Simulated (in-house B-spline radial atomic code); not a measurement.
# Md⁷⁴⁺: excited configurations

How much energy does it take to promote electrons of Md⁷⁴⁺ to other shells? Each configuration is solved by itself and compared with the reference.

Method: Dirac-Hartree-Fock, average of configuration, Fermi nucleus, basis-set limit. Code: in-house B-spline radial atomic code version 1.

## Step 1: The system

| Property | Result |
| --- | --- |
| element | mendelevium (Z = 101) |
| charge | +74 |
| electrons | 27 |
| configuration | [Ar] 3d9 |
| Hamiltonian | Dirac-Coulomb |
| nucleus | Fermi, rms radius 5.892 fm |

Outer shells as boxes (Hund's rule):

[Ar] 3d9
```
[Ar] core
3d [↑↓][↑↓][↑↓][↑↓][↑ ]
```

The boxes draw the filling by Hund's rule, which heavy ions in jj coupling don't follow; these runs average over all states of the configuration.

Settings of the run:

```ini
Z = 101
electrons = 27.0
configuration = [Ar] 3d9
hamiltonian = dirac
method = hf
spin_polarised = False
nucleus = fermi
rms_radius = 5.892056891708521
mass_number = 258
atomic_mass = 258.098433634
speed_of_light = 137.035999084
```

From the earlier run of the reference: total energy -30237.725733 hartree. Levels, eight at most:

| orbital | occupation | energy (eV) | <r> (bohr) |
| --- | --- | --- | --- |
| 2s1/2 | 2 | -33933.1 | 0.04849 |
| 2p1/2 | 2 | -33018.7 | 0.03869 |
| 2p3/2 | 4 | -26809.6 | 0.05008 |
| 3s1/2 | 2 | -12477.1 | 0.1244 |
| 3p1/2 | 2 | -12076.6 | 0.1160 |
| 3p3/2 | 4 | -10515.8 | 0.1344 |
| 3d3/2 | 3.6 | -9943.88 | 0.1150 |
| 3d5/2 | 5.4 | -9641.38 | 0.1203 |

## Step 2: Run with [Ne] 3s2 3p5 3d9 6g1

Settings: those of step 1 with these lines changed.

```diff
@@ -2,3 +2,3 @@
 electrons = 27.0
-configuration = [Ar] 3d9
+configuration = [Ne] 3s2 3p5 3d9 6g1
 hamiltonian = dirac
```

From the run's result record (rounded, not every field):

```text
{
  "status": "converged",
  "iterations": 7,
  "energy [hartree]": {"total": -29911.0384242, "kinetic": 40006.8109691, "nuclear": -73393.0604192, "coulomb": 3806.66679649, "exact_exchange": -331.455770679},
  "breit [hartree]": {"gaunt": 52.45287, "retardation": -5.108051, "frequency_dependence": -1.473264},
  "qed [hartree]": {"self_energy": 50.67927, "uehling": -14.83285, "wichmann_kroll": 0.8690877},
  "recoil [hartree]": 0.03800948,
  "total_with_corrections [hartree]": -29828.4133505,
  "orbitals [hartree, bohr; first row names the columns]": [
    ["name", "occ", "eps", "<r>"],
    ["1s1/2", 2.0, -5598.8922, 0.011807],
    ["2s1/2", 2.0, -1253.5687, 0.048456],
    ["2p1/2", 2.0, -1220.2088, 0.038691],
    ["2p3/2", 4.0, -991.65446, 0.05008],
    ["3s1/2", 2.0, -462.58264, 0.12408],
    ["3p1/2", 1.6667, -448.49424, 0.11556],
    ["3p3/2", 3.3333, -390.78106, 0.13388],
    ["3d3/2", 3.6, -370.04128, 0.11445],
    ["3d5/2", 5.4, -358.83247, 0.11975],
    ["6g7/2", 0.44444, -78.880212, 0.5777],
    ["6g9/2", 0.55556, -78.676364, 0.57984]
  ],
  "sum_r [bohr^k]": {"-1": 726.9828, "1": 2.922803, "2": 0.6756103},
  "energy_minus_base [hartree]": 326.687309,
  "energy_minus_base_with_corrections [hartree]": 325.771528
}
```

Run time: 0.67 s. Hardware: 1 thread, shared host.

energy_minus_base is the energy less that of the reference run.

## Step 3: Run with [Ar] 3d8 7g1

Settings: those of step 2 with these lines changed.

```diff
@@ -2,3 +2,3 @@
 electrons = 27.0
-configuration = [Ne] 3s2 3p5 3d9 6g1
+configuration = [Ar] 3d8 7g1
 hamiltonian = dirac
```

From the record:

```text
{
  "status": "converged",
  "iterations": 7,
  "energy [hartree]": {"total": -29936.9800291, "kinetic": 40109.5743826, "nuclear": -73501.0363984, "coulomb": 3788.12297782, "exact_exchange": -333.640991125},
  "breit [hartree]": {"gaunt": 52.90768, "retardation": -5.165405, "frequency_dependence": -1.513896},
  "qed [hartree]": {"self_energy": 50.81463, "uehling": -14.85231, "wichmann_kroll": 0.8705509},
  "recoil [hartree]": 0.03798031,
  "total_with_corrections [hartree]": -29853.8808057,
  "orbitals [hartree, bohr; first row names the columns]": [
    ["name", "occ", "eps", "<r>"],
    ["1s1/2", 2.0, -5598.4113, 0.011808],
    ["2s1/2", 2.0, -1254.3957, 0.048465],
    ["2p1/2", 2.0, -1220.9032, 0.038674],
    ["2p3/2", 4.0, -992.53746, 0.050043],
    ["3s1/2", 2.0, -463.79765, 0.12403],
    ["3p1/2", 2.0, -449.22996, 0.11555],
    ["3p3/2", 4.0, -391.41159, 0.13388],
    ["3d3/2", 3.2, -371.16652, 0.11437],
    ["3d5/2", 4.8, -359.92018, 0.11967],
    ["7g7/2", 0.44444, -57.94847, 0.83524],
    ["7g9/2", 0.55556, -57.818711, 0.83765]
  ],
  "sum_r [bohr^k]": {"-1": 728.0521, "1": 3.189724, "2": 1.092983},
  "energy_minus_base [hartree]": 300.745704,
  "energy_minus_base_with_corrections [hartree]": 300.304073
}
```

Wall time 0.63 s (1 thread, shared host).

## Step 4: [Ne] 3s2 3p5 3d9 6p1

Settings: those of step 3 with these lines changed.

```diff
@@ -2,3 +2,3 @@
 electrons = 27.0
-configuration = [Ar] 3d8 7g1
+configuration = [Ne] 3s2 3p5 3d9 6p1
 hamiltonian = dirac
```

From the record:

```text
{
  "status": "converged",
  "iterations": 7,
  "energy [hartree]": {"total": -29920.2777859, "kinetic": 40025.10883, "nuclear": -73420.1240562, "coulomb": 3806.41875144, "exact_exchange": -331.681311083},
  "breit [hartree]": {"gaunt": 52.54181, "retardation": -5.122519, "frequency_dependence": -1.477577},
  "qed [hartree]": {"self_energy": 50.69217, "uehling": -14.83434, "wichmann_kroll": 0.8692076},
  "recoil [hartree]": 0.03795239,
  "total_with_corrections [hartree]": -29837.5710908,
  "orbitals [hartree, bohr; first row names the columns]": [
    ["name", "occ", "eps", "<r>"],
    ["1s1/2", 2.0, -5598.6762, 0.011807],
    ["2s1/2", 2.0, -1253.5079, 0.048459],
    ["2p1/2", 2.0, -1220.1206, 0.038694],
    ["2p3/2", 4.0, -991.60404, 0.050084],
    ["3s1/2", 2.0, -462.67549, 0.12409],
    ["3p1/2", 1.6667, -448.57847, 0.11558],
    ["3p3/2", 3.3333, -390.88657, 0.13389],
    ["3d3/2", 3.6, -370.11752, 0.11447],
    ["3d5/2", 5.4, -358.91632, 0.11977],
    ["6p1/2", 0.33333, -91.689169, 0.59993],
    ["6p3/2", 0.66667, -86.165534, 0.63934]
  ],
  "sum_r [bohr^k]": {"-1": 727.2507, "1": 2.970465, "2": 0.7384816},
  "energy_minus_base [hartree]": 317.447947,
  "energy_minus_base_with_corrections [hartree]": 316.613788
}
```

Wall time 0.47 s (1 thread, shared host).

Radial density 4πr²n(r) and radial functions P(r) = rR(r):

| r (bohr) | 4πr²n | 3p3/2 | 3d5/2 | 6p3/2 |
| --- | --- | --- | --- | --- |
| 0.00118 | 46.24 | 0.0231 | 0.0001 | 0.0077 |
| 0.00176 | 71.05 | 0.0472 | 0.0005 | 0.0158 |
| 0.00262 | 102.6 | 0.0945 | 0.0014 | 0.0316 |
| 0.00389 | 135.8 | 0.1846 | 0.0044 | 0.0616 |
| 0.00579 | 159.9 | 0.3501 | 0.0131 | 0.1166 |
| 0.00861 | 161.4 | 0.6307 | 0.0379 | 0.2089 |
| 0.0128 | 143.7 | 1.0517 | 0.1051 | 0.3446 |
| 0.0191 | 141.0 | 1.5555 | 0.2755 | 0.4971 |
| 0.0284 | 175.0 | 1.8520 | 0.6525 | 0.5548 |
| 0.0422 | 184.2 | 1.3954 | 1.3492 | 0.3211 |
| 0.0627 | 142.6 | -0.2335 | 2.2996 | -0.2855 |
| 0.0933 | 149.1 | -2.3281 | 2.9705 | -0.7282 |
| 0.139 | 117.6 | -2.9339 | 2.5605 | -0.0030 |
| 0.207 | 26.82 | -1.5592 | 1.2217 | 0.9152 |
| 0.307 | 1.433 | -0.3066 | 0.2475 | -0.5464 |
| 0.457 | 0.1824 | -0.0145 | 0.0134 | -0.5151 |
| 0.680 | 2.724 | 0.0000 | 0.0001 | 1.6442 |
| 1.01 | 0.2265 | 0.0000 | 0.0000 | 0.5218 |
| 1.50 | 0.0001213 | 0.0000 | 0.0000 | 0.0127 |
| 2.24 | 3.423e-10 | 0.0000 | 0.0000 | 0.0000 |

Clear maxima of the radial density (full grid of the record): 0.0071, 0.035, 0.093, 0.68 bohr.

X-ray form factor of the spherical density:

| sinθ/λ (1/Å) | f (electrons) |
| --- | --- |
| 0 | 27.000 |
| 0.1 | 26.946 |
| 0.2 | 26.789 |
| 0.3 | 26.543 |
| 0.4 | 26.228 |
| 0.6 | 25.482 |
| 0.8 | 24.693 |
| 1 | 23.912 |
| 1.4 | 22.212 |
| 1.8 | 20.120 |
| 2.5 | 16.196 |
| 4 | 9.598 |
| 6 | 5.874 |

## Step 5: [Ne] 3s2 3p5 3d9 4p1

Settings: those of step 4 with these lines changed.

```diff
@@ -2,3 +2,3 @@
 electrons = 27.0
-configuration = [Ne] 3s2 3p5 3d9 6p1
+configuration = [Ne] 3s2 3p5 3d9 4p1
 hamiltonian = dirac
```

From the record:

```text
{
  "status": "converged",
  "iterations": 7,
  "energy [hartree]": {"total": -30043.124349, "kinetic": 40172.1241392, "nuclear": -73754.6203748, "coulomb": 3872.28715927, "exact_exchange": -332.915272698},
  "breit [hartree]": {"gaunt": 52.80224, "retardation": -5.16314, "frequency_dependence": -1.488781},
  "qed [hartree]": {"self_energy": 50.72597, "uehling": -14.83819, "wichmann_kroll": 0.8695209},
  "recoil [hartree]": 0.03798055,
  "total_with_corrections [hartree]": -29960.1787404,
  "orbitals [hartree, bohr; first row names the columns]": [
    ["name", "occ", "eps", "<r>"],
    ["1s1/2", 2.0, -5595.5019, 0.011807],
    ["2s1/2", 2.0, -1250.7601, 0.048467],
    ["2p1/2", 2.0, -1217.3032, 0.0387],
    ["2p3/2", 4.0, -988.88715, 0.050094],
    ["3s1/2", 2.0, -460.42113, 0.12417],
    ["3p1/2", 1.6667, -446.30199, 0.11564],
    ["3p3/2", 3.3333, -388.7006, 0.134],
    ["3d3/2", 3.6, -367.80061, 0.11459],
    ["3d5/2", 5.4, -356.62625, 0.1199],
    ["4p1/2", 0.33333, -224.65815, 0.23755],
    ["4p3/2", 0.66667, -203.96364, 0.26328]
  ],
  "sum_r [bohr^k]": {"-1": 730.5626, "1": 2.600767, "2": 0.372296},
  "energy_minus_base [hartree]": 194.601384,
  "energy_minus_base_with_corrections [hartree]": 194.006138
}
```

Run time: 0.4 s. Hardware: 1 thread, shared host.

## Step 6: [Ar] 3d8 7s1

Settings: those of step 5 with these lines changed.

```diff
@@ -2,3 +2,3 @@
 electrons = 27.0
-configuration = [Ne] 3s2 3p5 3d9 4p1
+configuration = [Ar] 3d8 7s1
 hamiltonian = dirac
```

From the record:

```text
{
  "status": "converged",
  "iterations": 7,
  "energy [hartree]": {"total": -29945.979919, "kinetic": 40131.0503912, "nuclear": -73532.1142737, "coulomb": 3788.88502437, "exact_exchange": -333.801060873},
  "breit [hartree]": {"gaunt": 52.95179, "retardation": -5.171427, "frequency_dependence": -1.513149},
  "qed [hartree]": {"self_energy": 50.8606, "uehling": -14.86627, "wichmann_kroll": 0.8713056},
  "recoil [hartree]": 0.03799073,
  "total_with_corrections [hartree]": -29862.8090702,
  "orbitals [hartree, bohr; first row names the columns]": [
    ["name", "occ", "eps", "<r>"],
    ["1s1/2", 2.0, -5598.2561, 0.011808],
    ["2s1/2", 2.0, -1254.3405, 0.048466],
    ["2p1/2", 2.0, -1220.8179, 0.038676],
    ["2p3/2", 4.0, -992.47455, 0.050045],
    ["3s1/2", 2.0, -463.8255, 0.12403],
    ["3p1/2", 2.0, -449.2396, 0.11556],
    ["3p3/2", 4.0, -391.43317, 0.13389],
    ["3d3/2", 3.2, -371.17401, 0.11438],
    ["3d5/2", 4.8, -359.93184, 0.11968],
    ["7s1/2", 1.0, -66.876406, 0.84042]
  ],
  "sum_r [bohr^k]": {"-1": 728.3601, "1": 3.193747, "2": 1.089537},
  "energy_minus_base [hartree]": 291.745814,
  "energy_minus_base_with_corrections [hartree]": 291.375808
}
```

Run time: 0.38 s. Hardware: 1 thread, shared host.

## Step 7: The excitation energies

| net move | configuration | energy above the reference (eV) | with Breit, QED, recoil (eV) | largest <r> (bohr) |
| --- | --- | --- | --- | --- |
| 3p → 4p | [Ne] 3s2 3p5 3d9 4p1 | 5295.37 | 5279.18 | 0.263 |
| 3d → 7s | [Ar] 3d8 7s1 | 7938.81 | 7928.74 | 0.840 |
| 3d → 7g | [Ar] 3d8 7g1 | 8183.71 | 8171.69 | 0.838 |
| 3p → 6p | [Ne] 3s2 3p5 3d9 6p1 | 8638.20 | 8615.50 | 0.639 |
| 3p → 6g | [Ne] 3s2 3p5 3d9 6g1 | 8889.61 | 8864.69 | 0.580 |

Quantum defects of the promoted electron, δ = n − ζ/√(−2ε) with ζ = 75 and ε its orbital energy in hartree:

| promotion | δ |
| --- | --- |
| 3p → 4p | 0.348 |
| 3d → 7s | 0.515 |
| 3d → 7g | 0.029 |
| 3p → 6p | 0.347 |
| 3p → 6g | 0.025 |

**Reading.** The lowest of them is 3p → 4p at 5295.37 eV and the highest 3p → 6g at 8889.61 eV. Of those tabulated, the defect is largest for 7s (0.52) and least for 6g (0.02); at this charge much of the defect is relativistic. Two partly filled shells share a symmetry and can mix in the average, which may lower the energy, for: 3p → 4p; 3p → 6p. These are averages over configurations, without correlation, not spectroscopic levels.
